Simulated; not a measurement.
## Molecular dynamics of Cs2RbCeCl6

Input file:

```yaml
accuracy: low
crystal:
  lattice:
    - [12.354091, 6.177046, 6.177046]
    - [6.177046, 12.354091, 6.177046]
    - [6.177046, 6.177046, 12.354091]
  atoms:
    - { symbol: Cs, position: [0.30370804, 0.40286412, 0.43876332] }
    - { symbol: Cs, position: [0.1118322, 0.09741274, 0.12499228] }
    - { symbol: Rb, position: [0.26685182, 0.17122307, 0.26756339] }
    - { symbol: Ce, position: [-0.05311411, -0.01091558, 0.00277726] }
    - { symbol: Cl, position: [0.84967221, 0.37302602, 0.33829881] }
    - { symbol: Cl, position: [0.30657383, 0.41853997, 0.8233069] }
    - { symbol: Cl, position: [0.55855851, 0.2024436, 0.11600313] }
    - { symbol: Cl, position: [0.40249596, 0.72560945, 0.47065752] }
    - { symbol: Cl, position: [0.10778204, 0.66949879, 0.05846117] }
    - { symbol: Cl, position: [0.17579226, 0.09584471, 0.64452356] }
    - { symbol: Cs, position: [0.97088776, 0.82784777, 0.83258845] }
    - { symbol: Cs, position: [0.73991376, 0.44161323, 0.70046504] }
    - { symbol: Rb, position: [0.79490118, 0.70455943, 0.78260709] }
    - { symbol: Ce, position: [0.48591673, 0.39838666, 0.5769601] }
    - { symbol: Cl, position: [0.35326646, 0.74349828, 0.98592734] }
    - { symbol: Cl, position: [0.82562489, 0.78752696, 0.46886761] }
    - { symbol: Cl, position: [0.0243372, 0.79649751, 0.60699328] }
    - { symbol: Cl, position: [0.89001219, 0.27550713, 0.90116388] }
    - { symbol: Cl, position: [0.69417933, 0.14822018, 0.53985955] }
    - { symbol: Cl, position: [0.50060007, 0.66472515, 0.22187213] }
basis:
  ecutwfc: 420.0
kpoints:
  mp_grid: { grid: [2, 2, 2] }
hamiltonian:
  xc: pbe
  dispersion: d3bj
scf:
  occupations: { method: fermi_dirac, width: 0.36 }
  lower_state_search: "off"
md:
  timestep: 1.5
  n_steps: 190
  ensemble: nvt_langevin
  temperature: 2520.0
  initial_velocities: maxwell_boltzmann
  seed: 992961
  friction: 0.01
```

Launched with:

```bash
$ dft run input.yaml --threads 4 --pin off --max-ram 10240MiB --backend cpu --events-out ev --progress --plain --runs-dir out
```

It goes on from the last frame of an earlier run, with new velocities.

Output, in part (step lines):

```
md step     0: t =     0.00 fs  T =  2394.0 K  F+E_penalty+E_count = -55361.73096300 eV  E_kin = 6.188969 eV  (10 SCF iters)
md step     1: t =     1.50 fs  T =  2400.6 K  F+E_penalty+E_count = -55361.73049345 eV  E_kin = 6.205926 eV  (8 SCF iters)
md step     2: t =     3.00 fs  T =  2439.9 K  F+E_penalty+E_count = -55361.78138063 eV  E_kin = 6.307653 eV  (7 SCF iters)
md step     3: t =     4.50 fs  T =  2394.6 K  F+E_penalty+E_count = -55361.86904826 eV  E_kin = 6.190487 eV  (7 SCF iters)
md step     4: t =     6.00 fs  T =  2333.1 K  F+E_penalty+E_count = -55361.98176393 eV  E_kin = 6.031493 eV  (7 SCF iters)
md step     5: t =     7.50 fs  T =  2527.2 K  F+E_penalty+E_count = -55362.12022728 eV  E_kin = 6.533293 eV  (5 SCF iters)
md step     6: t =     9.00 fs  T =  2449.9 K  F+E_penalty+E_count = -55362.27115356 eV  E_kin = 6.333376 eV  (5 SCF iters)
md step     7: t =    10.50 fs  T =  2304.9 K  F+E_penalty+E_count = -55362.41446675 eV  E_kin = 5.958696 eV  (5 SCF iters)
[... lines left out ...]
md step   189: t =   283.50 fs  T =  2687.6 K  F+E_penalty+E_count = -55361.88839291 eV  E_kin = 6.947862 eV  (5 SCF iters)
md step   190: t =   285.00 fs  T =  2747.2 K  F+E_penalty+E_count = -55361.91499639 eV  E_kin = 7.101978 eV  (7 SCF iters)
```

The steps, from the saved trajectory:

```tsv
time (fs)	T (K)	potential energy less start (eV)
0.0	2394	0.000
9.0	2450	-0.540
18.0	2583	-1.138
27.0	2501	-1.266
36.0	2769	-1.208
45.0	2623	-1.476
54.0	2497	-1.626
63.0	1690	-1.722
72.0	2169	-2.156
81.0	2811	-2.904
90.0	3025	-3.504
99.0	3063	-3.885
108.0	2983	-4.136
117.0	2915	-4.270
126.0	2951	-4.294
135.0	2915	-4.174
144.0	2762	-3.711
153.0	2261	-3.177
162.0	2575	-2.438
171.0	2280	-1.961
180.0	2688	-2.058
189.0	2540	-2.286
198.0	2949	-2.284
207.0	2607	-2.167
216.0	2482	-2.157
225.0	3019	-2.373
234.0	3450	-2.469
243.0	2890	-2.169
252.0	2885	-1.540
261.0	2563	-0.530
270.0	2257	-0.010
279.0	2431	-0.067
```

The run went to its last step. A run of 0.28 ps of so small a system gives no equilibrium averages. Limits of this set-up: magnetic elements without spin, low accuracy level.

Mean squared displacements from the first frame to the last, about the centre of mass: Cs 1.02 Å², Rb 1.98 Å², Ce 1.42 Å², Cl 2.63 Å².

Last frame:

```xyz
20
Lattice="12.3541 6.1770 6.1770 6.1770 12.3541 6.1770 6.1770 6.1770 12.3541" Properties=species:S:1:pos:R:3
Cs 7.960 9.214 9.287
Cs 2.673 2.724 2.449
Rb 6.087 6.654 7.290
Ce 0.403 -0.205 -0.219
Cl 14.379 11.142 12.062
Cl 12.441 10.510 15.181
Cl 9.680 5.460 5.287
Cl 12.916 15.041 12.599
Cl 6.436 9.626 6.546
Cl 7.061 5.145 9.518
Cs 21.033 21.980 21.157
Cs 14.950 14.583 14.847
Rb 19.007 18.242 18.046
Ce 12.090 12.680 12.376
Cl 15.101 19.141 17.510
Cl 17.327 18.459 15.513
Cl 9.120 13.612 12.342
Cl 18.492 15.403 18.270
Cl 9.746 10.732 12.684
Cl 11.138 13.211 10.076
```

Time of the run: 42 min on 4 threads of Arm Neoverse V1, on a shared host, peak memory 3.4 GiB.
